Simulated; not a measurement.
# Hf2InC: one candidate structure, part 2 of 3

Where does Hf2InC go from the start given, structure listed in a database for this formula (P6_3/mmc, No. 194)?

DFT PBE, scalar-relativistic, plane waves, PAW.

## 3. Full relaxation

Input file input.yaml:

```yaml
crystal:
  lattice:
    - [3.3100688318, 0.0, 0.0]
    - [-1.6550344159, 2.8666036966, 0.0]
    - [0.0, 0.0, 14.77338843]
  atoms:
    - { symbol: Hf, position: [0.66666667, 0.33333333, 0.58226165] }
    - { symbol: Hf, position: [0.33333333, 0.66666667, 0.08226165] }
    - { symbol: Hf, position: [0.33333333, 0.66666667, 0.41773835] }
    - { symbol: Hf, position: [0.66666667, 0.33333333, 0.91773835] }
    - { symbol: In, position: [0.66666667, 0.33333333, 0.25] }
    - { symbol: In, position: [0.33333333, 0.66666667, 0.75] }
    - { symbol: C, position: [0.0, 0.0, 0.5] }
    - { symbol: C, position: [0.0, 0.0, 0.0] }
basis:
  ecutwfc: 420
kpoints:
  mp_grid: { grid: [12, 12, 4] }
hamiltonian:
  xc: pbe
scf:
  occupations: { method: gaussian, width: 0.1 }
output:
  forces: true
  stress: true
  eigenvalues: true
  write_density: true
  write_potential: true
  elf: true
  volumetric_format: npy
relax:
  adjacent_minimum: "off"
  f_tol: 0.01
  max_steps: 80
  cell: { stress_tol: 0.05 }
```

The run is started by

```console
> dft run input.yaml --threads 1 --pin off --max-ram 2560MiB --backend cpu --events-out ev --progress --plain --runs-dir out
```

Standard output:

```text
Warning: RAYON_NUM_THREADS=1 ignored (pool sized by the plan → 1); use --threads N
Engine: dft, aarch64-unknown-linux-gnu
Pseudopotentials: kind: paw
Pseudopotential: Hf, paw, valence charge 26, recommended cutoff 420 eV (normal), Hf.paw
Pseudopotential: In, paw, valence charge 13, recommended cutoff 420 eV (normal), In.paw
Pseudopotential: C, paw, valence charge 4, recommended cutoff 420 eV (normal), C.paw
Functional definition: PBE
  parameter kappa = 0.804
  parameter beta = 0.06672455060314922
  exchange = pbe_x(kappa = kappa, mu = beta*pi^2/3)
  correlation = pbe_c(beta = beta)
Crystal: 8 atoms, lattice volume = 140.180 Å³
Basis set: ecut = 420 eV, 2821 PW (Γ), exchange–correlation on 48×48×200 points (8 copies of the dense FFT grid, shifted against one another)
Bands: 83, of which v1, the nominal top of the filled ones, is band 69 counted from 1 (68 counted from 0)
Symmetry: 24 space group operations
Space group: P63/mmc (ITA 194), of the structure as read, at distance tolerance 5.2e-5 Å
k-points: 57 of 576
Non-local potential: Hf, projectors of the file, l = 0: 3, l = 1: 2, l = 2: 2, l = 3: 3
Non-local potential: In, projectors of the file, l = 0: 2, l = 1: 2, l = 2: 2, l = 3: 2
Non-local potential: C, projectors of the file, l = 0: 2, l = 1: 2, l = 2: 1
PAW form: soft (Blöchl's): semilocal exchange-correlation on the pseudo side does not see the compensation charge
PAW one-centre angular grid: Hf, 590 points (default); XC on 64 Gauss nodes
PAW one-centre angular grid: In, 590 points (default); XC on 64 Gauss nodes
PAW one-centre angular grid: C, 110 points (default); XC on 64 Gauss nodes
Initial density: superposition of atomic densities (neutral atoms: chi_scale 0, normalization atom), corrected by the library's trained network
Initial wavefunctions: pseudopotential atomic-orbital guess
Functional: x = pbe(κ = 0.804, μ = 0.2195149727645171), c = pbe(β = 0.06672455060314922)
SCF iter   1: F=—  HF=-74588.623940 eV  |F-HF|=—  |Δ(HF+E_count)|=         —  Δρ=3.40e-3  dr2=2.08e-2  ethr=1.77e-3  ⟨swp⟩=5.7  Hψ=14955  notcnv=0  defer=91
preconditioner: auto → Kerker (q_TF=auto, 2.721 Å⁻¹)  [metal: Δε(μ)=0.021 eV  Ē_g=17.056 eV  σ=0.100 eV  W_gap=0.12  n_scr=54 (ndim 8)  ℏωp=35.8 eV  f_vac=0.000  D(μ)=1.91/eV (n_scr^D=6)]
SCF iter   2: F=—  HF=-74588.621494 eV  |F-HF|=—  |Δ(HF+E_count)|=   2.45e-3  Δρ=1.87e-3  dr2=7.37e-3  ethr=1.50e-5  ⟨swp⟩=2.0  Hψ=6127  notcnv=0  defer=104
SCF iter   3: F=—  HF=-74588.620345 eV  |F-HF|=—  |Δ(HF+E_count)|=   1.15e-3  Δρ=5.67e-4  dr2=1.19e-3  ethr=5.34e-6  ⟨swp⟩=2.0  Hψ=4898  notcnv=0  defer=104
SCF iter   4: F=—  HF=-74588.620188 eV  |F-HF|=—  |Δ(HF+E_count)|=   1.57e-4  Δρ=2.85e-4  dr2=1.85e-4  ethr=8.62e-7  ⟨swp⟩=2.1  Hψ=7660  notcnv=0  defer=104
SCF iter   5: F=—  HF=-74588.620088 eV  |F-HF|=—  |Δ(HF+E_count)|=   1.00e-4  Δρ=1.32e-4  dr2=5.18e-5  ethr=1.34e-7  ⟨swp⟩=2.0  Hψ=8093  notcnv=0  defer=104
SCF iter   6: F=—  HF=-74588.620071 eV  |F-HF|=—  |Δ(HF+E_count)|=   1.71e-5  Δρ=3.33e-5  dr2=5.34e-6  ethr=3.75e-8  ⟨swp⟩=2.7  Hψ=7633  notcnv=0  defer=104
SCF iter   7: F=—  HF=-74588.620070 eV  |F-HF|=—  |Δ(HF+E_count)|=   4.64e-7  Δρ=9.15e-6  dr2=4.60e-7  ethr=3.87e-9  ⟨swp⟩=2.1  Hψ=5216  notcnv=0  defer=104
SCF iter   8: F=-74588.620070 eV  HF=-74588.620070 eV  |F-HF|=1.70e-8  |Δ(HF+E_count)|=   7.91e-8  Δρ=2.79e-6  dr2=1.61e-8  ethr=7.25e-11  ⟨swp⟩=13.8  Hψ=35589  notcnv=0
SCF 1 converged in 8 iterations: F = -74588.620070 eV  dr2 = 1.61e-8
relax step   1: F+E_penalty+E_count = -74588.62007023 eV  Δ(F+E_penalty+E_count) = +0.000e0 eV  max|allowed force component| = 8.274e-2 eV/Å  Δτ_max = 0.0000 Å  P = +2.520 GPa  Ω = 140.180 Å³  (8 SCF iters, dr2 threshold 1.00e-7 eV, accepted)
Crystal: 8 atoms, lattice volume = 145.721 Å³
Basis set: ecut = 420 eV, 2883 PW (Γ), exchange–correlation on 48×48×200 points (8 copies of the dense FFT grid, shifted against one another)
Initial density: handed on by an earlier stage of this run
Initial wavefunctions: those handed on with the density
iter 1 solved again at ethr=4.42e-5 eV; its pass at ethr=3.10e-3 eV (dr2=6.11e-2 eV) is discarded
SCF iter   1: F=—  HF=-74588.620791 eV  |F-HF|=—  |Δ(HF+E_count)|=         —  Δρ=4.09e-3  dr2=6.22e-2  ethr=4.42e-5  ⟨swp⟩=2.0  Hψ=20151  notcnv=0
preconditioner: auto → Kerker (q_TF=auto, 2.704 Å⁻¹)  [metal: Δε(μ)=0.015 eV  Ē_g=17.001 eV  σ=0.100 eV  W_gap=0.08  n_scr=54 (ndim 8)  ℏωp=35.1 eV  f_vac=0.000  D(μ)=1.67/eV (n_scr^D=6)]
SCF iter   2: F=—  HF=-74588.612807 eV  |F-HF|=—  |Δ(HF+E_count)|=   7.98e-3  Δρ=1.92e-3  dr2=2.32e-2  ethr=4.42e-5  ⟨swp⟩=2.0  Hψ=5253  notcnv=0
SCF iter   3: F=—  HF=-74588.609901 eV  |F-HF|=—  |Δ(HF+E_count)|=   2.91e-3  Δρ=7.00e-4  dr2=4.22e-3  ethr=1.68e-5  ⟨swp⟩=2.0  Hψ=7120  notcnv=0
SCF iter   4: F=—  HF=-74588.608736 eV  |F-HF|=—  |Δ(HF+E_count)|=   1.16e-3  Δρ=4.25e-4  dr2=1.38e-3  ethr=3.06e-6  ⟨swp⟩=2.1  Hψ=7321  notcnv=0
SCF iter   5: F=—  HF=-74588.608469 eV  |F-HF|=—  |Δ(HF+E_count)|=   2.67e-4  Δρ=2.15e-4  dr2=8.58e-5  ethr=1.00e-6  ⟨swp⟩=2.0  Hψ=5164  notcnv=0
SCF iter   6: F=—  HF=-74588.608438 eV  |F-HF|=—  |Δ(HF+E_count)|=   3.11e-5  Δρ=1.22e-4  dr2=1.45e-5  ethr=6.22e-8  ⟨swp⟩=2.0  Hψ=8662  notcnv=0
SCF iter   7: F=—  HF=-74588.608424 eV  |F-HF|=—  |Δ(HF+E_count)|=   1.38e-5  Δρ=1.49e-5  dr2=8.23e-7  ethr=1.05e-8  ⟨swp⟩=2.0  Hψ=8653  notcnv=0
SCF iter   8: F=-74588.608424 eV  HF=-74588.608424 eV  |F-HF|=9.69e-8  |Δ(HF+E_count)|=   5.00e-8  Δρ=7.87e-6  dr2=1.35e-7  ethr=5.80e-10  ⟨swp⟩=12.4  Hψ=42430  notcnv=0
SCF 2 converged in 8 iterations: F = -74588.608424 eV  dr2 = 1.35e-7
  Residual-converged pass: ⟨swp⟩=1.0  Hψ=4960  notcnv=0  max |occ|·‖R‖ = 7.1e-9 eV (tolerance 1.0e-8 eV)  dr2=1.35e-7  dr2_onsite=2.03e-7  max |Δocc| = 2.2e-11
relax step   2: F+E_penalty+E_count = -74588.60842399 eV  Δ(F+E_penalty+E_count) = +1.165e-2 eV  max|allowed force component| = 9.299e-2 eV/Å  Δτ_max = 0.0184 Å  P = -2.413 GPa  Ω = 145.721 Å³  energy of the carried Pulay correction = -4.287e-3 eV  (8 SCF iters, dr2 threshold 8.00e-7 eV, rejected (line search))
Crystal: 8 atoms, lattice volume = 142.486 Å³
iter 1 solved again at ethr=6.58e-6 eV; its pass at ethr=3.10e-3 eV (dr2=9.08e-3 eV) is discarded
SCF iter   1: F=—  HF=-74588.638997 eV  |F-HF|=—  |Δ(HF+E_count)|=         —  Δρ=2.32e-3  dr2=9.24e-3  ethr=6.58e-6  ⟨swp⟩=2.1  Hψ=20274  notcnv=0
preconditioner: auto → Kerker (q_TF=auto, 2.714 Å⁻¹)  [metal: Δε(μ)=0.014 eV  Ē_g=16.991 eV  σ=0.100 eV  W_gap=0.08  n_scr=54 (ndim 8)  ℏωp=35.5 eV  f_vac=0.000  D(μ)=1.86/eV (n_scr^D=6)]
SCF iter   2: F=—  HF=-74588.637384 eV  |F-HF|=—  |Δ(HF+E_count)|=   1.61e-3  Δρ=1.17e-3  dr2=3.08e-3  ethr=6.58e-6  ⟨swp⟩=2.0  Hψ=5266  notcnv=0
SCF iter   3: F=—  HF=-74588.636837 eV  |F-HF|=—  |Δ(HF+E_count)|=   5.47e-4  Δρ=3.27e-4  dr2=4.37e-4  ethr=2.23e-6  ⟨swp⟩=2.0  Hψ=7121  notcnv=0
SCF iter   4: F=—  HF=-74588.636675 eV  |F-HF|=—  |Δ(HF+E_count)|=   1.62e-4  Δρ=2.00e-4  dr2=1.55e-4  ethr=3.16e-7  ⟨swp⟩=2.0  Hψ=8652  notcnv=0
SCF iter   5: F=—  HF=-74588.636644 eV  |F-HF|=—  |Δ(HF+E_count)|=   3.06e-5  Δρ=8.75e-5  dr2=1.83e-5  ethr=1.12e-7  ⟨swp⟩=3.0  Hψ=8016  notcnv=0
SCF iter   6: F=—  HF=-74588.636668 eV  |F-HF|=—  |Δ(HF+E_count)|=   2.34e-5  Δρ=2.07e-5  dr2=1.58e-6  ethr=1.32e-8  ⟨swp⟩=2.0  Hψ=8653  notcnv=0
SCF iter   7: F=—  HF=-74588.636655 eV  |F-HF|=—  |Δ(HF+E_count)|=   1.29e-5  Δρ=6.90e-6  dr2=1.58e-7  ethr=1.14e-9  ⟨swp⟩=2.0  Hψ=6725  notcnv=0
SCF iter   8: F=—  HF=-74588.636655 eV  |F-HF|=—  |Δ(HF+E_count)|=   7.51e-9  Δρ=2.74e-6  dr2=2.43e-8  ethr=1.14e-10  ⟨swp⟩=2.4  Hψ=8002  notcnv=0
SCF iter   9: F=—  HF=-74588.636655 eV  |F-HF|=—  |Δ(HF+E_count)|=   4.53e-9  Δρ=7.85e-7  dr2=1.35e-9  ethr=1.76e-11  ⟨swp⟩=2.3  Hψ=8583  notcnv=0
SCF iter  10: F=—  HF=-74588.636655 eV  |F-HF|=—  |Δ(HF+E_count)|=  5.24e-10  Δρ=2.51e-7  dr2=1.47e-10  ethr=1.00e-12  ⟨swp⟩=2.0  Hψ=7172  notcnv=0
SCF iter  11: F=-74588.636655 eV  HF=-74588.636655 eV  |F-HF|=1.46e-11  |Δ(HF+E_count)|=  5.82e-11  Δρ=8.84e-8  dr2=1.44e-11  ethr=1.00e-12  ⟨swp⟩=8.1  Hψ=25312  notcnv=0
SCF 3 converged in 11 iterations: F = -74588.636655 eV  dr2 = 1.44e-11
relax step   3: F+E_penalty+E_count = -74588.63665468 eV  Δ(F+E_penalty+E_count) = -1.658e-2 eV  max|allowed force component| = 4.823e-2 eV/Å  Δτ_max = 0.0024 Å  P = +0.092 GPa  Ω = 142.486 Å³  energy of the carried Pulay correction = -1.804e-3 eV  (11 SCF iters, accepted)
[... 10 lines left out ...]
relax step   4: F+E_penalty+E_count = -74588.63557768 eV  Δ(F+E_penalty+E_count) = +1.077e-3 eV  max|allowed force component| = 7.291e-2 eV/Å  Δτ_max = 0.0048 Å  P = -0.075 GPa  Ω = 142.877 Å³  energy of the carried Pulay correction = -2.108e-3 eV  (6 SCF iters, dr2 threshold 1.45e-7 eV, rejected (line search))
[... 13 lines left out ...]
relax step   5: F+E_penalty+E_count = -74588.63697363 eV  Δ(F+E_penalty+E_count) = -3.190e-4 eV  max|allowed force component| = 2.201e-3 eV/Å  Δτ_max = 0.0022 Å  P = +0.007 GPa  Ω = 142.670 Å³  energy of the carried Pulay correction = -1.947e-3 eV  (9 SCF iters, accepted)
Initial wavefunctions: pseudopotential atomic-orbital guess (no wavefunctions were taken with the density)
iter 1 solved again at ethr=3.46e-8 eV; its pass at ethr=3.10e-3 eV (dr2=4.77e-5 eV) is discarded
SCF iter   1: F=—  HF=-74588.638991 eV  |F-HF|=—  |Δ(HF+E_count)|=         —  Δρ=4.96e-5  dr2=6.67e-7  ethr=3.46e-8  ⟨swp⟩=3.8  Hψ=29009  notcnv=0
preconditioner: auto → Kerker (q_TF=auto, 2.713 Å⁻¹)  [metal: Δε(μ)=0.016 eV  Ē_g=17.010 eV  σ=0.100 eV  W_gap=0.09  n_scr=54 (ndim 8)  ℏωp=35.4 eV  f_vac=0.000  D(μ)=1.80/eV (n_scr^D=6)]
SCF iter   2: F=—  HF=-74588.639021 eV  |F-HF|=—  |Δ(HF+E_count)|=   3.07e-5  Δρ=2.76e-5  dr2=2.63e-7  ethr=4.83e-10  ⟨swp⟩=2.2  Hψ=9015  notcnv=0
SCF iter   3: F=—  HF=-74588.639022 eV  |F-HF|=—  |Δ(HF+E_count)|=   1.61e-7  Δρ=1.56e-5  dr2=6.71e-8  ethr=1.91e-10  ⟨swp⟩=2.0  Hψ=7280  notcnv=0
SCF iter   4: F=—  HF=-74588.639022 eV  |F-HF|=—  |Δ(HF+E_count)|=   8.26e-8  Δρ=6.80e-6  dr2=1.40e-8  ethr=4.86e-11  ⟨swp⟩=2.1  Hψ=5915  notcnv=0
SCF iter   5: F=—  HF=-74588.639022 eV  |F-HF|=—  |Δ(HF+E_count)|=   1.67e-8  Δρ=1.48e-6  dr2=7.75e-10  ethr=1.02e-11  ⟨swp⟩=2.8  Hψ=8312  notcnv=0
SCF iter   6: F=-74588.639022 eV  HF=-74588.639022 eV  |F-HF|=1.46e-11  |Δ(HF+E_count)|=  7.42e-10  Δρ=2.46e-7  dr2=3.34e-11  ethr=1.00e-12  ⟨swp⟩=4.8  Hψ=26489  notcnv=0
SCF 6 converged in 6 iterations: F = -74588.639022 eV  dr2 = 3.34e-11
relax step   6: F+E_penalty+E_count = -74588.63902164 eV  Δ(F+E_penalty+E_count) = -2.048e-3 eV  max|allowed force component| = 1.688e-3 eV/Å  Δτ_max = 0.0000 Å  P = +0.016 GPa  Ω = 142.670 Å³  stress off target by 2.20e-2 GPa  SCF on the basis re-selected at this cell (its energy is not comparable with the rows above)  (6 SCF iters)
basis re-selected at this cell: Δ(F+E_penalty+E_count) = -2.048e-3 eV, ΔP = +0.009 GPa vs the last step (what re-selecting the basis moved, of the pressure what is left beyond the Pulay correction that the steps carried, after the strain that the cell walked since its last selection, with what the two solves' SCF thresholds leave and, on support functions, any second-order correction that the steps lacked; it is no measure of the basis error at this ecutwfc). This SCF's stress stands 2.20e-2 GPa from its target on what of the cell is left free (relax.cell.stress_tol is 5.00e-2 GPa) and its largest allowed force component is 1.69e-3 eV/Å (relax.f_tol is 1.00e-2 eV/Å): within both
SCF converged after 6 iterations
Free energy (F): -74588.639022 eV
Harris-Foulkes:  -74588.639022 eV  (|F-HF|=1.46e-11)
Internal energy: -74588.630022 eV  (E = F + TS)
E sigma→0 (E₀):  -74588.634522 eV
Entropy (-TS):   -0.009000 eV (-1.125 meV/atom)
Fermi energy:    17.128995 eV
--- Per-component energies (eV) ---
  E_band       = 90.439731
  E_kinetic    = 2356.693342
  E_local      = -26398.071236  (includes V_loc(G=0)·N_el)
  E_nonlocal   = -4191.717726
  E_hartree    = 12316.084808
  E_xc         = -1729.796471
  E_vxc        = -1386.773999  (∫ρ·V_xc dr)
  E_paw        = -36214.681117  (= ΣΔE_a)
  E_vpaw       = 5078.140234  (= ΣTr[D̂ρ^β])
  E_aug_tail   = 0.000060  (compensation charges beyond the density's cutoff)
  E_ewald      = -20727.141681
  E_smearing   = -0.009000  (= −TS)
  E_closure    = 0.000000  (closes the sum)
  Σ components = -74588.639022   (vs F -74588.639022, Δ=0.00e0)
--- Forces (eV/Å), atoms counted from 1 ---
  atom   1  Hf    -0.00000000     0.00000000     0.00168808
  atom   2  Hf     0.00000000    -0.00000000     0.00168808
  atom   3  Hf     0.00000000    -0.00000000    -0.00168808
  atom   4  Hf    -0.00000000     0.00000000    -0.00168808
  atom   5  In    -0.00000000     0.00000000     0.00000000
  atom   6  In    -0.00000000    -0.00000000    -0.00000000
  atom   7  C     -0.00000000     0.00000000     0.00000000
  atom   8  C     -0.00000000    -0.00000000     0.00000000
  max |Σ_I F_I| component: 1.30e-16 eV/Å
--- Stress (GPa, compression-positive) ---
        0.021992       0.000000      -0.000000
       -0.000000       0.021992      -0.000000
       -0.000000      -0.000000       0.004764
  P = ⅓ Tr σ = 0.0162 GPa (0.162 kbar)
--- Band table (eV; the first three rows and the last of 57) ---
  k-point 0: bands = ["-44.5491", "-44.5491", "-44.5070", "-44.5069", "-13.6175", "-13.6147", "-13.1095", "-13.1063", "-13.0486", "-13.0486", "-13.0486", "-13.0486", "-12.9737", "-12.9737", "-12.9737", "-12.9737", "2.9648", "2.9648", "2.9648", "2.9648", "2.9905", "2.9937", "3.1906", "3.1906", "3.1906", "3.1906", "5.1832", "5.2088", "5.4713", "5.4717", "5.4867", "5.4867", "5.4888", "5.4888", "5.5005", "5.5005", "5.5010", "5.5010", "5.5152", "5.5157", "5.5217", "5.5218", "5.5396", "5.5396", "5.5421", "5.5421", "5.5423", "5.5423", "5.5429", "5.5429", "5.5850", "5.5850", "5.5881", "5.5881", "5.9374", "5.9969", "8.8741", "9.4186", "11.1096", "12.0641", "14.2740", "14.2740", "14.2927", "14.2927", "14.3566", "15.4008", "17.6141", "18.1621", "18.3342", "18.3342", "18.3477", "18.3477", "19.9792", "19.9792", "20.1640", "20.1640", "20.6439", "21.2733", "21.2733", "21.2859", "21.2859", "21.3062", "21.3071"]
  k-point 1: bands = ["-44.5491", "-44.5491", "-44.5070", "-44.5069", "-13.6171", "-13.6151", "-13.1090", "-13.1068", "-13.0486", "-13.0486", "-13.0486", "-13.0486", "-12.9737", "-12.9737", "-12.9737", "-12.9737", "2.9648", "2.9648", "2.9648", "2.9648", "2.9909", "2.9932", "3.1906", "3.1906", "3.1906", "3.1906", "5.1870", "5.2051", "5.4713", "5.4717", "5.4870", "5.4870", "5.4885", "5.4885", "5.5005", "5.5005", "5.5009", "5.5009", "5.5153", "5.5156", "5.5218", "5.5218", "5.5400", "5.5400", "5.5417", "5.5417", "5.5424", "5.5424", "5.5428", "5.5428", "5.5850", "5.5850", "5.5881", "5.5881", "5.9454", "5.9873", "8.9394", "9.3173", "11.2553", "11.9162", "14.2767", "14.2767", "14.2899", "14.2899", "14.5154", "15.2393", "17.7241", "18.1039", "18.3363", "18.3363", "18.3458", "18.3458", "20.0042", "20.0042", "20.1346", "20.1346", "20.7725", "21.2752", "21.2752", "21.2841", "21.2841", "21.3064", "21.3070"]
  k-point 2: bands = ["-44.5491", "-44.5491", "-44.5070", "-44.5070", "-13.6161", "-13.6161", "-13.1079", "-13.1079", "-13.0486", "-13.0486", "-13.0486", "-13.0486", "-12.9737", "-12.9737", "-12.9737", "-12.9737", "2.9648", "2.9648", "2.9648", "2.9648", "2.9921", "2.9921", "3.1906", "3.1906", "3.1906", "3.1906", "5.1962", "5.1962", "5.4715", "5.4715", "5.4877", "5.4877", "5.4877", "5.4877", "5.5007", "5.5007", "5.5007", "5.5007", "5.5154", "5.5154", "5.5218", "5.5218", "5.5409", "5.5409", "5.5409", "5.5409", "5.5426", "5.5426", "5.5426", "5.5426", "5.5850", "5.5850", "5.5881", "5.5881", "5.9656", "5.9656", "9.1120", "9.1120", "11.5845", "11.5845", "14.2833", "14.2833", "14.2833", "14.2833", "14.8761", "14.8761", "17.9384", "17.9384", "18.3412", "18.3412", "18.3412", "18.3412", "20.0673", "20.0673", "20.0673", "20.0673", "21.1622", "21.1622", "21.2796", "21.2796", "21.2796", "21.2796", "21.3070"]
  k-point 56: bands = ["-44.5031", "-44.5031", "-44.5031", "-44.5031", "-13.4508", "-13.4508", "-13.4507", "-13.4507", "-13.4370", "-13.4370", "-13.2192", "-13.2192", "-13.1254", "-13.1254", "-13.1254", "-13.1254", "3.0512", "3.0512", "3.0547", "3.0547", "3.0718", "3.0718", "3.0891", "3.0891", "3.2082", "3.2082", "5.4126", "5.4126", "5.4937", "5.4937", "5.4952", "5.4952", "5.4952", "5.4952", "5.5149", "5.5149", "5.5149", "5.5149", "5.5178", "5.5178", "5.5301", "5.5301", "5.5307", "5.5307", "5.5409", "5.5409", "5.5415", "5.5415", "5.5415", "5.5415", "5.5678", "5.5678", "5.5679", "5.5679", "7.2072", "7.2072", "12.9335", "12.9335", "12.9560", "12.9560", "13.9441", "13.9441", "14.3272", "14.3272", "15.5654", "15.5654", "15.9261", "15.9261", "16.2839", "16.2839", "17.7723", "17.7723", "18.7078", "18.7078", "20.0274", "20.0274", "20.5343", "20.5343", "20.9305", "20.9305", "22.1173", "22.1173", "22.5138"]
--- Relaxed structure (5 steps of the walk, 3 accepted, 1 SCFs on fresh bases) ---
  F+E_penalty+E_count = -74588.63902164 eV   max|allowed force component| = 1.688e-3 eV/Å   (the final SCF, on the basis selected at the relaxed cell)
  cell:  # Å, volume = 142.6697 Å³
    - [3.326746624049523, -4.0906719840308614e-35, 0.0]
    - [-1.6633733120247616, 2.8810470883810066, 6.695800338841361e-19]
    - [0.0, 3.4507615884440345e-18, 14.885442849008147]
  atoms:
    - { symbol: Hf, position: [0.6666666666666665, 0.33333333333333326, 0.5819464662600764] }
    - { symbol: Hf, position: [0.33333333333333326, 0.6666666666666665, 0.0819464662600763] }
    - { symbol: Hf, position: [0.33333333333333326, 0.6666666666666665, 0.4180535337399237] }
    - { symbol: Hf, position: [0.6666666666666665, 0.33333333333333326, 0.9180535337399236] }
    - { symbol: In, position: [0.6666666666666665, 0.33333333333333326, 0.25] }
    - { symbol: In, position: [0.33333333333333326, 0.6666666666666665, 0.75] }
    - { symbol: C, position: [0.0, 0.0, 0.5] }
    - { symbol: C, position: [1.251532605955089e-35, 7.873251388917945e-37, 7.3388862522821e-21] }
```

It took 5.3 min on 1 thread of Arm Neoverse V1, shared host; peak memory 0.74 GiB.

The steps of the relaxation:

| step | E - E(step 1) (eV/cell) | largest force component (eV/Å) | pressure (GPa) | volume (Å³) |
| --- | --- | --- | --- | --- |
| 1 | 0.0000 | 0.0827 | 2.52 | 140.18 |
| 2 | 0.0116 | 0.0930 | -2.41 | 145.72 |
| 3 | -0.0166 | 0.0482 | 0.09 | 142.49 |
| 4 | -0.0155 | 0.0729 | -0.08 | 142.88 |
| 5 | -0.0169 | 0.0022 | 0.01 | 142.67 |
| 6 | -0.0190 | 0.0017 | 0.02 | 142.67 |

Step 1 is the start. Step 6 repeats the geometry before it on a plane-wave basis chosen anew for that cell, so its energy need not be comparable with the rows above. Steps 2, 4 were tried and not accepted.

|  | before | after | change |
| --- | --- | --- | --- |
| a (Å) | 3.310 | 3.327 | +0.5 % |
| b (Å) | 3.310 | 3.327 | +0.5 % |
| c (Å) | 14.773 | 14.885 | +0.8 % |
| volume (Å³/atom) | 17.52 | 17.83 | +1.8 % |
| shortest distance (Å) | 2.265 | 2.275 | +0.5 % |
| space group (0.01 Å) | P6_3/mmc | P6_3/mmc | same |

Forces and stress were held to the start's 24 operations: a distortion of lower symmetry was not tested.

Density in a lattice plane of the grid's cell (edges 3.33 and 14.89 Å, at 0.333 of the third edge), which holds Hf and In.

Ten even steps from '0' (0.12 e/Å³) to '9' (24.14 e/Å³):
```
000151
000292
000000
000000
000000
000000
000000
000292
000151
000000
000000
000000
000000
000000
000141
000000
000000
000000
000000
000000
```
Columns run along the first of these edges and rows up along the second, over one cell in 6 and 20 even steps from the bottom left corner. Atoms in the plane (fractional): Hf at (0.67, 0.58), Hf at (0.67, 0.92), In at (0.67, 0.25).

ELF in the same plane.

Ten even steps from '0' (0.00) to '9' (0.84):
```
262797
121999
252131
333434
232343
333333
252131
121999
262797
676212
222343
131252
212676
333323
232101
333323
212676
131252
222343
686212
```
Columns run along the first of these edges and rows up along the second, over one cell in 6 and 20 even steps from the bottom left corner. Atoms in the plane (fractional): Hf at (0.67, 0.58), Hf at (0.67, 0.92), In at (0.67, 0.25).

Both are smooth fields of the valence electrons: close to the nuclei they are not physical.

Outside the cores ELF peaks at 0.80 in the shell around C, 0.7 Å from C; 0.68 beside In, off the lines to its neighbours, 1.6 Å from In; 0.67 between the atoms, 1.7 Å from In.

(Continued in part 3 of 3.)
